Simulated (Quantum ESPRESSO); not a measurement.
LiMg2: single point with PBE

Crystal: LiMg2.

```
CELL_PARAMETERS angstrom
5.43018 -1.72692 0.00000
5.43018 1.72692 0.00000
-1.09797 0.00000 3.28635
ATOMIC_POSITIONS crystal
Li 0.49510 0.49961 0.51438
Mg 0.85520 0.82199 0.81450
Mg 0.14970 0.17840 0.17112
```

The cell comes from a database or a generator and needn't be the stable form of this composition.

```json
{
 "Program": "Quantum ESPRESSO 7.5",
 "Task": "single point",
 "Functional": "PBE",
 "Potentials or basis": "SSSP 1.3 efficiency PBE",
 "Cutoff": "748 eV",
 "Density cutoff": "5987 eV",
 "k mesh": "8 × 8 × 8",
 "Occupations": "fermi-dirac, width 0.05 eV",
 "Spin": "no spin polarisation"
}
```

```json
{"Pressure": "0.8 GPa", "Largest force": "0.444 eV/Å", "Band gap on the k mesh": "none (metal or under the smearing width)"}
```

Forces in eV/Å, atoms in the order of the input:
```
Li   0.159 -0.035 -0.159
Mg   0.079  0.235  0.368
Mg  -0.238 -0.200 -0.209
```

Stress tensor (GPa, compression positive):
```
1.46 0.17 0.52
0.17 0.47 0.22
0.52 0.22 0.44
```

Levels at points of the mesh, in eV from the Fermi level:
```
              k point  band 1  band 2  band 3  band 4  band 5  band 6  band 7  band 8
   (0.00, 0.00, 0.00)  -46.26   -6.33   -1.18   -0.67    5.73    5.80    5.90    5.92
  (0.00, 0.00, -0.50)  -46.26   -3.33   -2.88   -0.95    0.64    4.43    5.28    7.42
  (0.00, -0.50, 0.00)  -46.26   -3.31   -2.85   -0.95    0.65    4.47    5.32    7.38
 (0.00, -0.50, -0.50)  -46.26   -1.02    0.04    0.24    0.46    0.84    1.94    3.97
 (-0.50, -0.50, 0.00)  -46.26   -5.57   -4.20    4.59    4.66    4.80    5.03    5.20
(-0.50, -0.50, -0.50)  -46.26   -3.41   -2.75   -0.97    0.59    4.42    5.37    7.32
   (0.50, 0.00, 0.00)  -46.26   -3.40   -2.74   -0.95    0.63    4.42    5.37    7.29
   (0.50, 0.00, 0.50)  -46.26   -1.02    0.12    0.15    0.47    0.84    1.93    3.97
```

Run time: 110 s on 1 thread of Intel(R) Xeon(R) Platinum 8488C (Sapphire Rapids) (shared host), peak memory 0.22 GiB.
